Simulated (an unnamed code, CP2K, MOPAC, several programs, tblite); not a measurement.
Energy against volume for BeF2 (a database entry that may be a prediction), at fixed shape and fractional coordinates, computed by several methods (PBE and r2SCAN, where shown, with plane waves in the unnamed code); the cell shown is that of r2SCAN. With free coordinates or axes held, a curve is too stiff, and on another method's shape its minimum isn't the method's own volume. Space group P3_121 (No. 152), trigonal; a = 4.680 Å, c = 5.138 Å in the conventional setting, 10.83 Å³ an atom. Be has 4 F at 1.55 Å; F has 2 Be at 1.55 Å. Spin-unpolarised throughout; all numbers are computed. Energies count from each curve's lowest point; fits are third-order Birch-Murnaghan.

```yaml
crystal:
  lattice:
    - [4.67961, 0.00000, 0.00000]
    - [-2.33980, 4.05266, 0.00000]
    - [0.00000, 0.00000, 5.13849]
  atoms:
    - { symbol: Be, position: [0.46304, 0.00000, 0.33333] }
    - { symbol: Be, position: [0.00000, 0.46304, 0.66667] }
    - { symbol: Be, position: [0.53696, 0.53696, 0.00000] }
    - { symbol: F, position: [0.41262, 0.27877, 0.22267] }
    - { symbol: F, position: [0.72123, 0.13385, 0.55600] }
    - { symbol: F, position: [0.86615, 0.58738, 0.88934] }
    - { symbol: F, position: [0.27877, 0.41262, 0.77733] }
    - { symbol: F, position: [0.13385, 0.72123, 0.44400] }
    - { symbol: F, position: [0.58738, 0.86615, 0.11066] }
```

PM7 (MOPAC), on the shape of the cell shown, as a cluster of 72 atoms at the zone centre:

| V (Å³/atom) | E (meV/atom) |
| --- | --- |
| 9.529 | 0.00 |
| 10.178 | 24.30 |
| 10.828 | 77.15 |
| 11.478 | 148.87 |
| 12.127 | 237.77 |

The lowest point is an end point, so the minimum isn't bracketed.

Task: GFN1-xTB (tblite), on the shape of the cell shown, as a cluster of 72 atoms at the zone centre, gives
```csv
V (Å³/atom),E (meV/atom)
9.529,112.20
10.178,45.45
10.828,11.04
11.478,0.00
12.127,5.84
```
What equilibrium volume and bulk modulus follow?

Result: V₀ = 11.54 Å³ an atom and B₀ = 71 GPa.

light PBE (260 eV, its own mesh), on the shape of the cell shown:
```csv
V (Å³/atom),E (meV/atom)
9.962,88.53
10.395,34.19
10.828,22.75
11.261,0.00
11.694,19.82
12.127,33.91
```
The points scatter about a smooth fit, as a low cutoff and a light mesh can make them, so no fit is quoted.

PBE/SZV (CP2K), on the shape of the cell shown:

| V (Å³/atom) | E (meV/atom) |
| --- | --- |
| 9.529 | 335.35 |
| 10.178 | 193.08 |
| 10.828 | 96.86 |
| 11.478 | 34.94 |
| 12.127 | 0.00 |

The lowest point is an end point, so the minimum isn't bracketed.

Task: PBE, on the shape of its own relaxed cell, gives

| V (Å³/atom) | E (meV/atom) |
| --- | --- |
| 11.230 | 13.06 |
| 11.589 | 3.16 |
| 11.947 | 0.00 |
| 12.305 | 2.76 |
| 12.664 | 10.60 |

What equilibrium volume and bulk modulus follow?

Result: V₀ = 11.95 Å³ an atom and B₀ = 87 GPa.

Wall time of the runs, where recorded: PBE single point in the unnamed code (11 runs, 9 atoms), 0.69 to 4.1 s each on 2 threads. They ran on Arm Neoverse V1. The times give a sense of scale. The hosts were shared, and the unnamed code was a development build.
